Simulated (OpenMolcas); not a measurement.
# Pd⁵⁺ among point charges: CASSCF and CASPT2 levels and susceptibility, part 2 of 2

How does a field of 6 point charges split the states of Pd⁵⁺, and what χT follows?

OpenMolcas 26.06; ANO-RCC-VDZP, DKH2, active space 5 electrons in 5 orbitals (4d), orbitals: per spin and parity. Surroundings: 6 point charges of -0.85 e arranged as an octahedron (Oh), 1.78 Å from the ion.

**7. CASPT2: IPEA 0.25, imaginary shift 0.1 (closed shells correlated: 4s 4p)**

Input file a.inp:

```
>>> COPY JOB001 $Project.JobIph
&CASPT2
Multistate=1 1
Frozen=8 6
IPEA=0.25
Imaginary=0.1
MaxIter=60
WThr=0.0 0.3 0.05
PrWF=0.5
NoMix
>>> COPY JOB002 $Project.JobIph
&CASPT2
Multistate=24 1 2 3 4 5 6 7 8 9 10 11 12 13 14 15 16 17 18 19 20 21 22
23 24
NoMult
Frozen=8 6
IPEA=0.25
Imaginary=0.1
MaxIter=60
WThr=0.0 0.3 0.05
PrWF=0.5
NoMix
>>> COPY JOB003 $Project.JobIph
&CASPT2
Multistate=75 1 2 3 4 5 6 7 8 9 10 11 12 13 14 15 16 17 18 19 20 21 22
23 24 25 26 27 28 29 30 31 32 33 34 35 36 37 38 39 40 41 42 43 44 45 46
47 48 49 50 51 52 53 54 55 56 57 58 59 60 61 62 63 64 65 66 67 68 69 70
71 72 73 74 75
NoMult
Frozen=8 6
IPEA=0.25
Imaginary=0.1
MaxIter=60
WThr=0.0 0.3 0.05
PrWF=0.5
NoMix
```

What it wrote:

```text
Orbital specifications:
      -----------------------

      Symmetry species                           1   2
                                                ag  au
      Frozen orbitals                            8   6
      Inactive orbitals                          1   3
      Active orbitals                            5   0
      Secondary orbitals                         7  13
      Deleted orbitals                           0   0
      Number of basis functions                 21  22
Type of calculation                        SS-CASPT2
      Fock operator                              state-specific
      IPEA shift                                 0.25
      Real shift                                 0.00
      Imaginary shift                            0.10
      The input orbitals will be transformed to quasi-canonical
Reference energy:       -5043.5047577838
      E2 (Non-variational):      -0.2164299345
      Shift correction:          -0.0000752757
      E2 (Variational):          -0.2165052102
      Total energy:           -5043.7212629940
      Residual norm:              0.0000000248
      Reference weight:           0.96224
      Contributions to the CASPT2 correlation energy
      Active & Virtual Only:         -0.0461213619
      One Inactive Excited:          -0.1111968361
      Two Inactive Excited:          -0.0591117365
::    CASPT2 Root  1     Total energy:  -5043.72126299
Orbital specifications:
      -----------------------

      Symmetry species                           1   2
                                                ag  au
      Frozen orbitals                            8   6
      Inactive orbitals                          1   3
      Active orbitals                            5   0
      Secondary orbitals                         7  13
      Deleted orbitals                           0   0
      Number of basis functions                 21  22
Type of calculation                        SS-CASPT2
      Fock operator                              state-specific
      IPEA shift                                 0.25
      Real shift                                 0.00
      Imaginary shift                            0.10
      The input orbitals will be transformed to quasi-canonical
Reference energy:       -5043.3613007565
      E2 (Non-variational):      -0.2246237110
      Shift correction:          -0.0000790249
      E2 (Variational):          -0.2247027359
      Total energy:           -5043.5860034924
      Residual norm:              0.0000006225
      Reference weight:           0.96082
      Contributions to the CASPT2 correlation energy
      Active & Virtual Only:         -0.0476558264
      One Inactive Excited:          -0.1162029279
      Two Inactive Excited:          -0.0607649567
Reference energy:       -5043.3613007565
      E2 (Non-variational):      -0.2247775617
      Shift correction:          -0.0000791986
      E2 (Variational):          -0.2248567603
      Total energy:           -5043.5861575168
      Residual norm:              0.0000006208
      Reference weight:           0.96076
      Contributions to the CASPT2 correlation energy
      Active & Virtual Only:         -0.0476855629
      One Inactive Excited:          -0.1163064508
      Two Inactive Excited:          -0.0607855480
::    CASPT2 Root  1     Total energy:  -5043.58600349
::    CASPT2 Root  2     Total energy:  -5043.58615752
::    CASPT2 Root  3     Total energy:  -5043.58532770
::    CASPT2 Root  4     Total energy:  -5043.58080349
::    CASPT2 Root  5     Total energy:  -5043.58083219
::    CASPT2 Root  6     Total energy:  -5043.58083003
::    CASPT2 Root  7     Total energy:  -5043.57934554
::    CASPT2 Root  8     Total energy:  -5043.57933715
::    CASPT2 Root  9     Total energy:  -5043.57873340
::    CASPT2 Root 10     Total energy:  -5043.55181421
::    CASPT2 Root 11     Total energy:  -5043.55113863
::    CASPT2 Root 12     Total energy:  -5043.55157601
::    CASPT2 Root 13     Total energy:  -5043.55459903
::    CASPT2 Root 14     Total energy:  -5043.55464359
::    CASPT2 Root 15     Total energy:  -5043.55462113
::    CASPT2 Root 16     Total energy:  -5043.55216904
::    CASPT2 Root 17     Total energy:  -5043.55213406
::    CASPT2 Root 18     Total energy:  -5043.49104953
::    CASPT2 Root 19     Total energy:  -5043.49103500
::    CASPT2 Root 20     Total energy:  -5043.49053996
::    CASPT2 Root 21     Total energy:  -5043.48977748
::    CASPT2 Root 22     Total energy:  -5043.48571047
::    CASPT2 Root 23     Total energy:  -5043.48609425
::    CASPT2 Root 24     Total energy:  -5043.48569423
Orbital specifications:
      -----------------------

      Symmetry species                           1   2
                                                ag  au
      Frozen orbitals                            8   6
      Inactive orbitals                          1   3
      Active orbitals                            5   0
      Secondary orbitals                         7  13
      Deleted orbitals                           0   0
      Number of basis functions                 21  22
Type of calculation                        SS-CASPT2
      Fock operator                              state-specific
      IPEA shift                                 0.25
      Real shift                                 0.00
      Imaginary shift                            0.10
      The input orbitals will be transformed to quasi-canonical
Reference energy:       -5043.2987607363
      E2 (Non-variational):      -0.2231600988
      Shift correction:          -0.0000771576
      E2 (Variational):          -0.2232372564
      Total energy:           -5043.5219979926
      Residual norm:              0.0000003524
      Reference weight:           0.96139
      Contributions to the CASPT2 correlation energy
      Active & Virtual Only:         -0.0434567826
      One Inactive Excited:          -0.1238545113
      Two Inactive Excited:          -0.0558488048
Reference energy:       -5043.2987607362
      E2 (Non-variational):      -0.2232644935
      Shift correction:          -0.0000772352
      E2 (Variational):          -0.2233417286
      Total energy:           -5043.5221024649
      Residual norm:              0.0000003528
      Reference weight:           0.96136
      Contributions to the CASPT2 correlation energy
      Active & Virtual Only:         -0.0435002108
      One Inactive Excited:          -0.1239060627
      Two Inactive Excited:          -0.0558582200
::    CASPT2 Root  1     Total energy:  -5043.52199799
::    CASPT2 Root  2     Total energy:  -5043.52210246
::    CASPT2 Root  3     Total energy:  -5043.52199376
::    CASPT2 Root  4     Total energy:  -5043.51921602
::    CASPT2 Root  5     Total energy:  -5043.51797949
::    CASPT2 Root  6     Total energy:  -5043.51792577
::    CASPT2 Root  7     Total energy:  -5043.51809417
::    CASPT2 Root  8     Total energy:  -5043.51645522
::    CASPT2 Root  9     Total energy:  -5043.51661569
::    CASPT2 Root 10     Total energy:  -5043.51661657
::    CASPT2 Root 11     Total energy:  -5043.51446170
::    CASPT2 Root 12     Total energy:  -5043.51456184
::    CASPT2 Root 13     Total energy:  -5043.51265060
::    CASPT2 Root 14     Total energy:  -5043.50484929
::    CASPT2 Root 15     Total energy:  -5043.50509429
::    CASPT2 Root 16     Total energy:  -5043.50486654
::    CASPT2 Root 17     Total energy:  -5043.49955666
::    CASPT2 Root 18     Total energy:  -5043.49955878
::    CASPT2 Root 19     Total energy:  -5043.49223904
::    CASPT2 Root 20     Total energy:  -5043.49226619
::    CASPT2 Root 21     Total energy:  -5043.49223199
::    CASPT2 Root 22     Total energy:  -5043.48470094
::    CASPT2 Root 23     Total energy:  -5043.48486155
::    CASPT2 Root 24     Total energy:  -5043.48486758
::    CASPT2 Root 25     Total energy:  -5043.48313207
::    CASPT2 Root 26     Total energy:  -5043.47331079
::    CASPT2 Root 27     Total energy:  -5043.47331230
::    CASPT2 Root 28     Total energy:  -5043.47340149
::    CASPT2 Root 29     Total energy:  -5043.47317877
::    CASPT2 Root 30     Total energy:  -5043.47335807
```

Time for this run: 6.9 s (1 thread of Intel Xeon Platinum 8488C (Sapphire Rapids), shared host).

SS-CASPT2: lowest energy less the reference's lowest, -0.2165 hartree; reference weights 0.954 to 0.962.

Spin-free states, with their symmetry labels:

```tsv
state	degeneracy	E (cm-1)	free-ion L (%)
6A1	1	0	S (100)
4T1	3	29724	G (83)
4T2	3	30823	G (99)
4E	2	31148	G (100)
4A1	1	31282	G (100)
4T2	3	36574	D (97)
4E	2	37116	D (100)
4T1	3	37257	P (83)
2T2	3	43726	I (78)
2A2	1	44344	I (88)
2T1	3	44611	I (91)
2T2	3	44927	I (93)
2E	2	45377	I (98)
2A1	1	45785	I (100)
2T2	3	47478	D (56)
2E	2	48659	D (84)
2T1	3	50263	F (80)
4T1	3	50564	F (99)
4A2	1	50805	F (100)
4T2	3	51671	F (96)
2T2	3	51895	F (39)
2A2	1	52264	F (88)
2T1	3	54412	H (79)
2E	2	54429	G (51)
```

With spin-orbit coupling:

```csv
E (cm-1),Degeneracy,Label,2S+1,g
0,2,Γ7,6,3.33 3.33 3.33
0,4,Γ8,6,
28670,2,Γ7,4,2.23 2.23 2.23
29340,4,Γ8,4,
29480,4,Γ8,4,
29980,2,Γ6,4,2.08 2.08 2.08
30130,2,Γ7,4,1.98 1.98 1.98
30580,4,Γ8,4,
30970,2,Γ6,4,4.50 4.50 4.50
30990,4,Γ8,4,
31060,2,Γ7,4,2.45 2.45 2.45
31080,4,Γ8,4,
31300,2,Γ6,4,0.31 0.31 0.31
31400,4,Γ8,4,
33920,4,Γ8,4,
34570,2,Γ7,4,2.38 2.38 2.38
34830,4,Γ8,4,
35890,2,Γ6,4,0.83 0.83 0.83
36370,2,Γ6,4,0.97 0.97 0.97
36610,4,Γ8,4,
37170,2,Γ7,4,4.08 4.08 4.08
38940,2,Γ6,4,1.20 1.20 1.20
39230,4,Γ8,4,
39600,2,Γ7,4,2.28 2.28 2.28
```

Powder χT (cm³ K/mol): 4.34 at 2 K, 4.36 at 5 K, 4.36 at 10 K, 4.36 at 20 K, 4.36 at 50 K, 4.36 at 100 K, 4.36 at 150 K, 4.36 at 200 K, 4.36 at 250 K, 4.36 at 300 K.

A ligand-field fit to the states below 45000 cm-1 gives 10Dq = 2440 cm-1, B = 888 cm-1 and C = 4409 cm-1 (C/B = 4.96), with a deviation of 262 cm-1.

**8. The methods side by side**

A. CASSCF
B. SS-CASPT2, IPEA 0.25, imaginary shift 0.1 (closed shells correlated: 4s 4p)

```tsv
method	ground state	first gap with spin-orbit (cm-1)	χT at 300 K
A	6A1	0.3	4.36
B	6A1	0.4	4.36
```

**9. Summary of results**

This closing draws on all 2 parts.

| quantity | value |
| --- | --- |
| method | SS-CASPT2, IPEA 0.25, imaginary shift 0.1 (closed shells correlated: 4s 4p) |
| spin-free ground state | 6A1, 1-fold in its orbital part |
| lowest level | 2-fold Γ7, g = 3.33, 3.33, 3.33 |
| next level | 0.4 cm⁻¹ |
| χT at 300 K | 4.36 cm³ K/mol |
| effective moment at 300 K | 5.90 μB |

Cost by method:

```tsv
method	time of its own steps	time with the reference
A. CASSCF	31 s	31 s
B. SS-CASPT2, IPEA 0.25, imaginary shift 0.1, +4s 4p	6.9 s	37 s
```

Times are of one thread on a shared host.

What this shows: The spin-free ground state (6A1) comes to 100 % from free-ion S terms and keeps the highest spin of the shell. χT at 300 K is 4.36, against 4.39 cm³ K/mol for the spin alone, as a half-filled shell (L = 0) has no orbital moment. An active space of the d shell alone favours high spin; real ions in strong fields can be low spin. A ligand-field fit to the states below 45000 cm-1 gives 10Dq = 2440 cm-1, B = 888 cm-1 and C = 4409 cm-1 (C/B = 4.96), with a deviation of 262 cm-1. CASPT2 does not keep the components of a term degenerate, and the means are used. The field of point charges can differ much from that of real complexes. With metal d orbitals alone active, the gaps between spin states are rough; where two lie within a few thousand cm-1, their order is open. This is an electrostatic model: the charges have no orbitals.
